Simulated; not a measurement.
# ScCu: response to strain

Aim: deform ScCu (equal xx and yy strain of +2 %) and compute stress, forces and field gradients with LAPW, PAW and all-electron datasets made for the crystal.

Program: an electronic-structure code. Level of theory: DFT LDA, scalar-relativistic. These are calculated values, not measurements.

**1. The system as given**

It takes space group Pm-3m (No. 221, cubic). The conventional cell has a = 3.256 Å, b = 3.256 Å, c = 3.256 Å, α = 90.00°, β = 90.00°, γ = 90.00°. Around Sc (site symmetry m-3m) lie 8 Cu at 2.82 Å. Cu (site symmetry m-3m) is surrounded by 8 Sc at 2.82 Å.

As a file:

```cif
data_structure
_symmetry_space_group_name_H-M 'Pm-3m'
_symmetry_Int_Tables_number 221
_cell_length_a 3.2560
_cell_length_b 3.2560
_cell_length_c 3.2560
_cell_angle_alpha 90.000
_cell_angle_beta 90.000
_cell_angle_gamma 90.000
_cell_volume 34.52
loop_
_atom_site_label
_atom_site_type_symbol
_atom_site_symmetry_multiplicity
_atom_site_Wyckoff_symbol
_atom_site_fract_x
_atom_site_fract_y
_atom_site_fract_z
_atom_site_occupancy
Sc1 Sc 1 b 0.50000 0.50000 0.50000 1
Cu1 Cu 1 a 0.00000 0.00000 0.00000 1
```

The file gives the conventional cell by its symmetry; the runs use the cell typed in the input.

Atoms are numbered in the order of the input: Sc1, Cu2.

**2. The deformed structure**

Space group Pm-3m before, P4/mmm after.

**3. All-electron LAPW**

Contents of input.yaml:

```yaml
crystal:
  lattice:
    - [3.32112, 0.0, 0.0]
    - [0.0, 3.32112, 0.0]
    - [0.0, 0.0, 3.256]
  atoms:
    - { symbol: Sc, position: [0.5, 0.5, 0.5] }
    - { symbol: Cu, position: [0.0, 0.0, 0.0] }
kpoints:
  mp_grid: { grid: [11, 11, 11] }
  band_path:
    path:
      - [0.0, 0.0, 0.0]
      - [0.0, 0.5, 0.0]
      - [0.5, 0.5, 0.0]
      - [0.0, 0.0, 0.0]
      - [0.0, 0.0, 0.5]
      - [0.0, 0.5, 0.5]
      - [0.5, 0.5, 0.5]
      - [0.0, 0.0, 0.5]
      - [0.0, 0.5, 0.0]
    npoints: 5
scf:
  occupations: { method: fermi_dirac, width: 0.05 }
hamiltonian:
  xc: lda
  pseudopotentials: { kind: all_electron, lapw: { basis_error: 0.0005 } }
output:
  forces: true
  stress: true
  eigenvalues: true
```

On the command line:

```bash
> dft run input.yaml --threads 1 --pin off --max-ram 3072MiB --backend cpu --events-out ev --progress --plain --runs-dir out
```

What it wrote, cut to the lines that bear on the results:

```text
LAPW: plane waves up to 7.928 Å⁻¹, error target 5.0e-4 eV per atom; small_component_spin mean_spin; Sc in spheres of 1.416 Å, 11 of its electrons in bands, Dirac shells []; Cu in spheres of 1.442 Å, 19 of its electrons in bands, Dirac shells []
[...]
Pseudopotentials: kind: all_electron
Pseudopotential: Sc, LAPW, valence charge 11, Koelling and Harmon's equation, gaussian nucleus
Pseudopotential: Cu, LAPW, valence charge 19, Koelling and Harmon's equation, gaussian nucleus
Functional definition: SPW92
[...]
Crystal: 2 atoms, lattice volume = 35.913 Å³
Basis set: ecut = 239.4558866430913 eV, 297 PW (Γ), exchange–correlation at level 2
Bands: 19, of which v1, the nominal top of the filled ones, is band 15 counted from 1 (14 counted from 0)
Symmetry: 16 space group operations
Space group: P4/mmm (ITA 123), of the structure as read, at distance tolerance 3.3e-5 Å
k-points: 126 of 1331
[...]
SCF iter   1: F=—  HF=-65716.465106 eV  |F-HF|=—  |Δ(HF+E_count)|=         —  Δρ=6.18e-2  dr2=2.17e0  ethr=7.21e-3  ⟨swp⟩=2.0  Hψ=16637  notcnv=0
[...]
SCF iter  10: F=-65714.192689 eV  HF=-65714.192689 eV  |F-HF|=7.35e-8  |Δ(HF+E_count)|=   2.72e-7  Δρ=3.52e-6  dr2=8.36e-9  ethr=1.10e-9  ⟨swp⟩=2.0  Hψ=7266  notcnv=0
[...]
NSCF: frozen V_eff on 41 k-points
SCF converged after 10 iterations
Free energy (F): -65714.192689 eV
[...]
E sigma→0 (E₀):  -65714.185477 eV
Entropy (-TS):   -0.014425 eV (-7.212 meV/atom)
Fermi energy:    11.845192 eV
[...]
--- Forces (eV/Å), atoms counted from 1 ---
  atom   1  Sc     0.00000000     0.00000000     0.00000000
  atom   2  Cu    -0.00000000    -0.00000000     0.00000000
[...]
--- Stress (GPa, compression-positive) ---
      -10.536440       0.000000       0.000000
        0.000000     -10.536440       0.000000
        0.000000       0.000000      -9.743117
  P = ⅓ Tr σ = -10.2720 GPa (-102.720 kbar)
--- Band table (eV; the first three rows and the last of 126) ---
  k-point 0: bands = ["-100.1967", "-58.0053", "-58.0053", "-58.0021", "-37.4456", "-16.2405", "-16.2405", "-16.2280", "4.9422", "8.1616", "8.1734", "8.9256", "8.9586", "8.9586", "12.2966", "12.3577", "14.8028", "14.8507", "14.8507"]
[...]
```

It took 19 s on 1 thread of Intel Xeon Platinum 8488C (Sapphire Rapids), shared host; peak memory 0.51 GiB.

Result: pressure -10.27 GPa; no gap.

**4. PAW on the default files**

Contents of input.yaml:

```yaml
crystal:
  lattice:
    - [3.32112, 0.0, 0.0]
    - [0.0, 3.32112, 0.0]
    - [0.0, 0.0, 3.256]
  atoms:
    - { symbol: Sc, position: [0.5, 0.5, 0.5] }
    - { symbol: Cu, position: [0.0, 0.0, 0.0] }
kpoints:
  mp_grid: { grid: [11, 11, 11] }
scf:
  occupations: { method: fermi_dirac, width: 0.05 }
hamiltonian:
  xc: lda
  pseudopotentials: { kind: paw }
output:
  forces: true
  stress: true
  eigenvalues: true
  efg: { contact_densities: true }
  write_density: true
  write_potential: true
  elf: true
  volumetric_format: npy
```

On the command line:

```bash
> dft run input.yaml --threads 1 --pin off --max-ram 3072MiB --backend cpu --events-out ev --progress --plain --runs-dir out
```

What it wrote, cut to the lines that bear on the results:

```text
[...]
Pseudopotentials: kind: paw
Pseudopotential: Sc, paw, valence charge 11, recommended cutoff 420 eV (normal)
Pseudopotential: Cu, paw, valence charge 19, recommended cutoff 420 eV (normal)
[... 1 set-up line as earlier in the session ...]
[...]
Crystal: 2 atoms, lattice volume = 35.913 Å³
Basis set: ecut = 420 eV, 723 PW (Γ)
Bands: 19, of which v1, the nominal top of the filled ones, is band 15 counted from 1 (14 counted from 0)
[... 2 set-up lines as earlier in the session ...]
k-points: 126 of 1331
[...]
SCF iter   1: F=—  HF=-8645.150905 eV  |F-HF|=—  |Δ(HF+E_count)|=         —  Δρ=1.43e-2  dr2=3.57e-2  ethr=1.77e-3  ⟨swp⟩=3.2  Hψ=9202  notcnv=0
[...]
SCF iter   6: F=-8645.142487 eV  HF=-8645.142487 eV  |F-HF|=6.91e-10  |Δ(HF+E_count)|=   7.14e-9  Δρ=4.63e-6  dr2=5.76e-9  ethr=2.66e-10  ⟨swp⟩=5.0  Hψ=13384  notcnv=0
[...]
  atom   1  Sc     0.00000000     0.00000000     0.00000000
  atom   2  Cu     0.00000000     0.00000000     0.00000000
[...]
--- Stress (GPa, compression-positive) ---
      -10.544518       0.000000       0.000000
        0.000000     -10.544518       0.000000
        0.000000       0.000000      -9.747518
  P = ⅓ Tr σ = -10.2789 GPa (-102.789 kbar)
--- PAW observables at the nuclei: V_zz in 10²¹ V/m², potentials from the cell's mean, atoms counted from 1 ---
  atom   1  Sc V_zz =    +0.226908   η = 0.0000   by run symmetry: allowed
            electrostatic potential = -2370.404687 V   contact ρ = 48237.254623 e/Å³
  atom   2  Cu V_zz =    +0.067981   η = 0.0000   by run symmetry: allowed
            electrostatic potential = -3756.599971 V   contact ρ = 146793.813389 e/Å³
--- Band table (eV; the first three rows and the last of 126) ---
  k-point 0: bands = ["-100.3644", "-58.1668", "-58.1668", "-58.1634", "-37.6118", "-16.4106", "-16.4106", "-16.3982", "4.7807", "8.0027", "8.0145", "8.7661", "8.7991", "8.7991", "12.1379", "12.1990", "14.6437", "14.6916", "14.6916"]
[...]
```

Run time: 5 s. Hardware: 1 thread of Intel Xeon Platinum 8488C (Sapphire Rapids), shared host; peak memory 0.47 GiB.

This run gives: pressure -10.28 GPa; no gap; Vzz Sc1 0.23 (η = 0.00), Cu2 0.07 (η = 0.00) (10²¹ V/m²).

Density in a lattice plane of the grid's cell (edges 3.32 and 3.26 Å, at 0.000 of the third edge), which holds Cu.

Ten even steps from '0' (0.10 e/Å³) to '9' (69.81 e/Å³):
```
753100000000000000000135
332100000000000000000123
110000000000000000000001
000000000000000000000000
000000000000000000000000
000000000000000000000000
000000000000000000000000
000000000000000000000000
000000000000000000000000
000000000000000000000000
000000000000000000000000
000000000000000000000000
000000000000000000000000
000000000000000000000000
000000000000000000000000
000000000000000000000000
110000000000000000000001
332100000000000000000123
753100000000000000000135
975200000000000000000257
```
Columns run along the first of these edges and rows up along the second, over one cell in 24 and 20 even steps from the bottom left corner. Atoms in the plane (fractional): Cu at (0.00, 0.00).

ELF in the same plane.

Values, 12 rows by 12 columns:
```
0.73 0.53 0.26 0.19 0.23 0.36 0.41 0.36 0.23 0.19 0.26 0.53
0.33 0.27 0.20 0.20 0.29 0.39 0.42 0.39 0.29 0.20 0.20 0.27
0.19 0.19 0.20 0.26 0.36 0.39 0.39 0.39 0.36 0.26 0.20 0.19
0.20 0.22 0.28 0.35 0.37 0.32 0.29 0.32 0.37 0.35 0.28 0.22
0.33 0.35 0.39 0.39 0.32 0.22 0.19 0.22 0.32 0.39 0.39 0.35
0.39 0.40 0.41 0.39 0.29 0.19 0.15 0.19 0.29 0.39 0.41 0.40
0.33 0.35 0.39 0.39 0.32 0.22 0.19 0.22 0.32 0.39 0.39 0.35
0.20 0.22 0.28 0.35 0.37 0.32 0.29 0.32 0.37 0.35 0.28 0.22
0.19 0.19 0.20 0.26 0.36 0.39 0.39 0.39 0.36 0.26 0.20 0.19
0.33 0.27 0.20 0.20 0.29 0.39 0.42 0.39 0.29 0.20 0.20 0.27
0.73 0.53 0.26 0.19 0.23 0.36 0.41 0.36 0.23 0.19 0.26 0.53
0.93 0.72 0.32 0.19 0.21 0.34 0.40 0.34 0.21 0.19 0.32 0.72
```
Columns run along the first of these edges and rows up along the second, over one cell in 12 and 12 even steps from the bottom left corner. Atoms in the plane (fractional): Cu at (0.00, 0.00).

Both are smooth fields of the valence electrons: close to the nuclei they are not physical.

**5. Datasets made for this crystal**

input.yaml: that of step 4 with these lines changed.

```diff
@@ -14,3 +14,3 @@
   xc: lda
-  pseudopotentials: { kind: paw }
+  pseudopotentials: { kind: all_electron, datasets: crystal }
 output:
@@ -20,5 +20 @@
   efg: { contact_densities: true }
-  write_density: true
-  write_potential: true
-  elf: true
-  volumetric_format: npy
```

On the command line:

```bash
> dft run input.yaml --threads 1 --pin off --max-ram 3072MiB --backend cpu --events-out ev --progress --plain --runs-dir out
```

What it wrote, cut to the lines that bear on the results:

```text
[...]
band count auto-derived: 17 (N_el = 22.0; filled up to band 11; 15 by the electrons, moments and atoms)
[...]
[... 1 set-up line as earlier in the session ...]
Pseudopotential: Sc, paw, valence charge 11, recommended cutoff 240 eV (normal), Koelling and Harmon's equation, gaussian nucleus
Pseudopotential: Cu, paw, valence charge 19, recommended cutoff 240 eV (normal), Koelling and Harmon's equation, gaussian nucleus
[... 1 set-up line as earlier in the session ...]
[...]
Crystal: 2 atoms, lattice volume = 35.913 Å³
Basis set: ecut = 240 eV, 297 PW (Γ)
Bands: 17, of which v1, the nominal top of the filled ones, is band 11 counted from 1 (10 counted from 0)
[... 2 set-up lines as earlier in the session ...]
k-points: 126 of 1331
[...]
  atom   2  Cu     0.00000000     0.00000000     0.00000000
[...]
--- Stress (GPa, compression-positive) ---
      -10.534263       0.000000       0.000000
        0.000000     -10.534263       0.000000
        0.000000       0.000000      -9.741316
  P = ⅓ Tr σ = -10.2699 GPa (-102.699 kbar)
  It holds what live shells' own plane waves past their cutoff add
--- PAW observables at the nuclei: V_zz in 10²¹ V/m², potentials from the cell's mean, atoms counted from 1 ---
  atom   1  Sc V_zz =    +0.236155   η = 0.0000   by run symmetry: allowed
            electrostatic potential = -2367.339086 V   contact ρ = 48282.239155 e/Å³
  atom   2  Cu V_zz =    +0.073156   η = 0.0000   by run symmetry: allowed
            electrostatic potential = -3753.570106 V   contact ρ = 146863.097830 e/Å³
--- Band table (eV; the first three rows and the last of 126) ---
  k-point 0: bands = ["-37.4455", "-16.2404", "-16.2404", "-16.2279", "4.9422", "8.1613", "8.1730", "8.9255", "8.9583", "8.9583", "12.2966", "12.3577", "14.8028", "14.8507", "14.8507"]
[...]
```

Wall time 14 s (1 thread of Intel Xeon Platinum 8488C (Sapphire Rapids), shared host); peak memory 0.58 GiB.

Result: pressure -10.27 GPa; no gap; Vzz Sc1 0.24 (η = 0.00), Cu2 0.07 (η = 0.00) (10²¹ V/m²).

**6. Stress and forces compared**

Stress (GPa, compression positive):

| method | xx | yy | zz | yz | xz | xy |
| --- | --- | --- | --- | --- | --- | --- |
| LAPW | -10.54 | -10.54 | -9.74 | 0.00 | 0.00 | 0.00 |
| PAW | -10.54 | -10.54 | -9.75 | 0.00 | 0.00 | 0.00 |
| crystal datasets | -10.53 | -10.53 | -9.74 | 0.00 | 0.00 | 0.00 |

```
          method  pressure (GPa)  Vzz Sc1 (10²¹ V/m²)  Vzz Cu2 (10²¹ V/m²)  SCF cycles, all passes
            LAPW          -10.27                    –                    –                      10
             PAW          -10.28                 0.23                 0.07                       6
crystal datasets          -10.27                 0.24                 0.07                      12
```

**7. Results**

| quantity | value |
| --- | --- |
| pressure | LAPW -10.27, PAW -10.28, crystal datasets -10.27 GPa |
| largest shear or deviatoric stress (LAPW) | 0.53 GPa |

What this shows: The largest part of the stress beyond the pressure is 0.53 GPa in size, in the zz component; the atoms are carried along and not relaxed. No run of the undeformed cell stands beside it, so the pressure holds what the given cell had before the change. PAW: stress within 0.01 GPa of LAPW. Crystal datasets: stress within 0.01 GPa of LAPW.
